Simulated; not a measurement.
# CH4F2N2Si: single points with varied inputs, part 2 of 2

Gaussian basis; the settings change from run to run. The steps go on from the part before.

### Step 7. PBEsol/6-31G

File in.yaml:

```yaml
crystal:
  periodic: [false, false, false]
  atoms:
    - {symbol: N, position_ang: [-0.177933, -1.828338, -0.493695]}
    - {symbol: Si, position_ang: [0.565910, -0.315334, -0.526660]}
    - {symbol: F, position_ang: [1.788320, -0.197809, 0.508966]}
    - {symbol: N, position_ang: [-0.645996, 0.837390, -0.117767]}
    - {symbol: C, position_ang: [-0.556843, 1.689652, 0.772029]}
    - {symbol: F, position_ang: [-1.548805, 2.551791, 1.005476]}
    - {symbol: H, position_ang: [0.281976, -2.681273, -0.759127]}
    - {symbol: H, position_ang: [-1.048885, -1.982148, -0.016265]}
    - {symbol: H, position_ang: [1.162350, -0.008520, -1.839257]}
    - {symbol: H, position_ang: [0.263005, 1.883490, 1.469298]}
basis:
  gaussian: {orbitals: 6-31G}
hamiltonian: {xc: {name: PBEsol}}
```

Run with:

```
$ dft run in.yaml --threads 4 --pin off --events-out ev --progress --plain --max-ram 10444MiB
```

The log of the run:

```text
Functional definition: PBEsol
  name "PBEsol"
  cite "Perdew et al., Phys. Rev. Lett. 100, 136406 (2008) doi:10.1103/PhysRevLett.100.136406"
  cite "Perdew, Burke & Ernzerhof, Phys. Rev. Lett. 77, 3865 (1996) doi:10.1103/PhysRevLett.77.3865"
  parent pbesol
  exchange = pbesol_x
  correlation = pbesol_c
809 factors; integrals over basis functions are off by at most 2.3e-4 eV
mean field evaluation 1: about -17317.3715 eV, gradient 8.3e1 eV
mean field evaluation 2: about -17267.1724 eV, gradient 1.6e2 eV
mean field evaluation 4: about -17330.5337 eV, gradient 1.7e1 eV
mean field evaluation 8: about -17331.0625 eV, gradient 6.9e-1 eV
mean field evaluation 16: about -17331.0634 eV, gradient 1.0e-5 eV
mean field -17331.06339206 eV, -636.9048322416 hartree, gradient 2.2e-5 eV, S^2 0.000000; 0 other end points of the search recorded, 0 dependent functions left out
reference -17331.06342421 eV, -636.9048334230 hartree; 28, 28 occupied and 38, 38 virtual orbitals, 809 factors
Total energy: -17331.06342421 eV, -636.9048334230 hartree
```

It took 0.4 s on 4 threads of Intel Xeon 6975P-C, shared host.

### Step 8. r2SCAN0/cc-pVDZ

Set apart from the defaults: coordinates scaled by 0.96, D4 dispersion, the search for lower states set to light.

File in.yaml:

```yaml
crystal:
  periodic: [false, false, false]
  atoms:
    - {symbol: N, position_ang: [-0.170815, -1.755205, -0.473947]}
    - {symbol: Si, position_ang: [0.543274, -0.302721, -0.505594]}
    - {symbol: F, position_ang: [1.716787, -0.189897, 0.488608]}
    - {symbol: N, position_ang: [-0.620156, 0.803894, -0.113057]}
    - {symbol: C, position_ang: [-0.534569, 1.622066, 0.741148]}
    - {symbol: F, position_ang: [-1.486853, 2.449719, 0.965257]}
    - {symbol: H, position_ang: [0.270697, -2.574022, -0.728762]}
    - {symbol: H, position_ang: [-1.006929, -1.902862, -0.015614]}
    - {symbol: H, position_ang: [1.115856, -0.008179, -1.765687]}
    - {symbol: H, position_ang: [0.252485, 1.808150, 1.410526]}
basis:
  gaussian: {orbitals: cc-pVDZ}
hamiltonian: {xc: {name: r2SCAN0}, dispersion: d4}
scf: {lower_state_search: light}
output: {forces: true}
```

Same command.

The log of the run (excerpt; [...] marks lines left out):

```text
Functional definition: r2SCAN0
  name "r2SCAN0"
  cite "Bursch, Neugebauer, Ehlert & Grimme, J. Chem. Phys. 156, 134105 (2022) doi:10.1063/5.0086040"
  cite "Furness, Kaplan, Ning, Perdew & Sun, J. Phys. Chem. Lett. 11, 8208 (2020) doi:10.1021/acs.jpclett.0c02405"
  cite "Furness, Kaplan, Ning, Perdew & Sun, J. Phys. Chem. Lett. 11, 9248 (2020) doi:10.1021/acs.jpclett.0c03077"
  parent r2scan
[...]
1014 factors; integrals over basis functions are off by at most 1.1e-3 eV
[...]
mean field -17388.92715325 eV, -639.0312862437 hartree, gradient 1.4e-5 eV, S^2 0.000000; 0 other end points of the search recorded, 0 dependent functions left out
[...]
reference -17388.92716032 eV, -639.0312865036 hartree; 28, 28 occupied and 80, 80 virtual orbitals, 1014 factors
Total energy: -17388.98763380 eV, -639.0335088629 hartree
Atom 0 at    -0.170815    -1.755205    -0.473947 Å, force    -0.407894    -0.677657    -0.429919 eV/Å
Atom 1 at     0.543274    -0.302721    -0.505594 Å, force    -0.760030     0.314818    -2.501206 eV/Å
Atom 2 at     1.716787    -0.189897     0.488608 Å, force     3.518685     0.372339     2.981119 eV/Å
Atom 3 at    -0.620156     0.803894    -0.113057 Å, force    -1.964931    -2.177871    -3.400223 eV/Å
Atom 4 at    -0.534569     1.622066     0.741148 Å, force     0.532905     1.967363     2.250048 eV/Å
Atom 5 at    -1.486853     2.449719     0.965257 Å, force    -2.139432     2.021193     0.669595 eV/Å
Atom 6 at     0.270697    -2.574022    -0.728762 Å, force     1.027991    -2.042038    -0.617774 eV/Å
Atom 7 at    -1.006929    -1.902862    -0.015614 Å, force    -2.050519    -0.394194     1.096312 eV/Å
Atom 8 at     1.115856    -0.008179    -1.765687 Å, force     0.626201     0.320479    -1.335096 eV/Å
Atom 9 at     0.252485     1.808150     1.410526 Å, force     1.617024     0.295569     1.287146 eV/Å
Dipole moment:     0.015646    -0.305535     0.125530 e Å
```

It took 1.3 s on 4 threads of Intel Xeon 6975P-C, shared host.

Largest force 4.627 eV/Å, dipole 1.59 D.

### Step 9. B2PLYP/def2-SVP

This run has multiplicity 3, atoms shaken by 0.15 Å.

File in.yaml:

```yaml
crystal:
  periodic: [false, false, false]
  atoms:
    - {symbol: N, position_ang: [0.153237, -1.810639, -0.576703]}
    - {symbol: Si, position_ang: [0.370782, -0.418879, -0.270985]}
    - {symbol: F, position_ang: [1.594846, -0.111428, 0.485479]}
    - {symbol: N, position_ang: [-0.325983, 0.962221, -0.113275]}
    - {symbol: C, position_ang: [-0.474028, 2.074403, 0.790217]}
    - {symbol: F, position_ang: [-1.592445, 2.443082, 1.132501]}
    - {symbol: H, position_ang: [0.286859, -2.819045, -0.682286]}
    - {symbol: H, position_ang: [-1.358783, -1.975618, -0.127137]}
    - {symbol: H, position_ang: [1.242614, -0.013047, -2.109165]}
    - {symbol: H, position_ang: [0.156141, 1.843503, 1.480954]}
basis:
  gaussian: {orbitals: def2-SVP}
magnetization: {spin_polarized: true, initial_magnetization: 2}
hamiltonian: {xc: {name: B2PLYP}}
output: {forces: true}
```

The command is unchanged.

The log of the run (excerpt; [...] marks lines left out):

```text
Functional definition: B2PLYP
  name "B2PLYP"
  cite "Grimme, J. Chem. Phys. 124, 034108 (2006) doi:10.1063/1.2148954"
  cite "Becke, Phys. Rev. A 38, 3098 (1988) doi:10.1103/PhysRevA.38.3098"
  cite "Lee, Yang & Parr, Phys. Rev. B 37, 785 (1988) doi:10.1103/PhysRevB.37.785"
[...]
1059 factors; integrals over basis functions are off by at most 1.1e-3 eV
[...]
mean field -17354.09411399 eV, -637.7511956615 hartree, gradient 3.1e-6 eV, S^2 2.132452; 12 other end points of the search recorded, 0 dependent functions left out
10 core orbitals not correlated: weight in the atoms' cores, before any rotation towards them, 1.000 or more for the frozen orbitals, at most 0.000 for the correlated occupied ones
reference -17354.09426937 eV, -637.7512013719 hartree; 19, 17 occupied and 79, 81 virtual orbitals, 1059 factors
second order -29.01602914 eV of doubles, -0.00000000 eV of singles
[...]
Atom 0 at     0.153237    -1.810639    -0.576703 Å, force    -9.138781   -15.731014    -0.551664 eV/Å
Atom 1 at     0.370782    -0.418879    -0.270985 Å, force     1.642079     9.137474    -5.725969 eV/Å
Atom 2 at     1.594846    -0.111428     0.485479 Å, force     7.158179     0.873551     5.106302 eV/Å
Atom 3 at    -0.325983     0.962221    -0.113275 Å, force    -3.978852     5.430584     1.882891 eV/Å
Atom 4 at    -0.474028     2.074403     0.790217 Å, force     1.269162    -2.055221    -8.155778 eV/Å
Atom 5 at    -1.592445     2.443082     1.132501 Å, force    -5.863938     2.265044     1.748493 eV/Å
Atom 6 at     0.286859    -2.819045    -0.682286 Å, force     0.573584     0.836816    -0.214325 eV/Å
Atom 7 at    -1.358783    -1.975618    -0.127137 Å, force     4.961586     0.893224    -1.299483 eV/Å
Atom 8 at     1.242614    -0.013047    -2.109165 Å, force    -1.085440    -0.345209     1.615422 eV/Å
Atom 9 at     0.156141     1.843503     1.480954 Å, force     4.462421    -1.305251     5.594110 eV/Å
Dipole moment:    -0.574508    -0.819391     0.581141 e Å
```

It took 15 s on 4 threads of Intel Xeon 6975P-C, shared host.

Largest force 18.201 eV/Å, dipole 5.56 D, ⟨S²⟩ 2.132. The spin excess of 0.13 shows a contaminated determinant.

### Step 10. B2GP-PLYP/aug-cc-pVDZ

Options: atoms shaken by 0.03 Å.

File in.yaml:

```yaml
crystal:
  periodic: [false, false, false]
  atoms:
    - {symbol: N, position_ang: [-0.187130, -1.831952, -0.503711]}
    - {symbol: Si, position_ang: [0.528913, -0.256543, -0.484307]}
    - {symbol: F, position_ang: [1.788966, -0.164797, 0.485471]}
    - {symbol: N, position_ang: [-0.662739, 0.882828, -0.134385]}
    - {symbol: C, position_ang: [-0.567329, 1.717673, 0.730560]}
    - {symbol: F, position_ang: [-1.573724, 2.531755, 0.978045]}
    - {symbol: H, position_ang: [0.311168, -2.682674, -0.754479]}
    - {symbol: H, position_ang: [-1.031975, -1.948819, -0.036525]}
    - {symbol: H, position_ang: [1.197374, -0.026366, -1.834665]}
    - {symbol: H, position_ang: [0.216492, 1.885960, 1.497964]}
basis:
  gaussian: {orbitals: aug-cc-pVDZ}
hamiltonian: {xc: {name: B2GP-PLYP}}
output: {forces: true}
```

Same command.

The log of the run (excerpt; [...] marks lines left out):

```text
Functional definition: B2GP-PLYP
  name "B2GP-PLYP"
  cite "Karton, Tarnopolsky, Lamère, Schatz & Martin, J. Phys. Chem. A 112, 12868 (2008) doi:10.1021/jp801805p"
  cite "Becke, Phys. Rev. A 38, 3098 (1988) doi:10.1103/PhysRevA.38.3098"
  cite "Lee, Yang & Parr, Phys. Rev. B 37, 785 (1988) doi:10.1103/PhysRevB.37.785"
[...]
1730 factors; integrals over basis functions are off by at most 7.7e-4 eV
[...]
mean field -17372.00437266 eV, -638.4093855276 hartree, gradient 1.3e-6 eV, S^2 0.000000; 0 other end points of the search recorded, 0 dependent functions left out
10 core orbitals not correlated: weight in the atoms' cores, before any rotation towards them, 1.000 or more for the frozen orbitals, at most 0.000 for the correlated occupied ones
reference -17372.00453197 eV, -638.4093913822 hartree; 18, 18 occupied and 150, 150 virtual orbitals, 1730 factors
[...]
Atom 0 at    -0.187130    -1.831952    -0.503711 Å, force     1.701729     0.684985    -0.738156 eV/Å
Atom 1 at     0.528913    -0.256543    -0.484307 Å, force     0.558228    -1.937767    -3.218040 eV/Å
Atom 2 at     1.788966    -0.164797     0.485471 Å, force     1.378973     0.243390     1.590644 eV/Å
Atom 3 at    -0.662739     0.882828    -0.134385 Å, force    -0.962319    -1.771300    -2.413481 eV/Å
Atom 4 at    -0.567329     1.717673     0.730560 Å, force     1.014246     1.554406     3.239564 eV/Å
Atom 5 at    -1.573724     2.531755     0.978045 Å, force    -1.176745     1.359202     0.309736 eV/Å
Atom 6 at     0.311168    -2.682674    -0.754479 Å, force    -0.279897     0.391810     0.194818 eV/Å
Atom 7 at    -1.031975    -1.948819    -0.036525 Å, force    -1.674708    -0.636702     0.882768 eV/Å
Atom 8 at     1.197374    -0.026366    -1.834665 Å, force    -0.493679     0.092019     0.614100 eV/Å
Atom 9 at     0.216492     1.885960     1.497964 Å, force    -0.065828     0.019955    -0.461953 eV/Å
Dipole moment:     0.043228    -0.219684     0.167300 e Å
```

It took 7 s on 4 threads of Intel Xeon 6975P-C, shared host; peak memory 0.69 GiB.

Largest force 3.798 eV/Å, dipole 1.34 D.

### Step 11. The runs in one table

```csv
level,charge,multiplicity,geometry,functions,energy (eV),time
SPW92/def2-mTZVPP,0,3,relaxed,162,-17295.523,1.6 s
B97M-V/cc-pVDZ,0,1,shaken,108,-17391.315,2 s
PBEsol/aug-pcseg-2,0,1,scaled,372,-17359.465,2.1 s
r2SCAN0/aug-cc-pVTZ,0,1,scaled,372,-17393.681,4.6 s
revPBE0/cc-pVTZ-DK,0,1,relaxed,240,-17417.493,6.5 s
PBEsol/6-31G,0,1,relaxed,66,-17331.063,0.4 s
r2SCAN0/cc-pVDZ,0,1,scaled,108,-17388.988,1.3 s
B2PLYP/def2-SVP,0,3,shaken,108,-17361.929,15 s
B2GP-PLYP/aug-cc-pVDZ,0,1,shaken,178,-17383.072,7 s
```

### Step 12. What came out

What follows sums up all 2 parts.

| quantity | value |
| --- | --- |
| runs | 9 |
| quickest | PBEsol/6-31G, 0.4 s |
| slowest | B2PLYP/def2-SVP, 15 s |
| spread of total energies, same state and geometry | 86.4 eV |

In words: Run time spans a factor of 36, from PBEsol/6-31G to B2PLYP/def2-SVP. The jobs differ in tasks and options as well as level. The totals spread over 86 eV; they can't be compared across methods or bases. Some of these runs are scalar-relativistic and others not, which shifts the totals of all-electron atoms past neon by several eV an atom and more; core potentials, where a basis has them, take the core out of the total altogether.
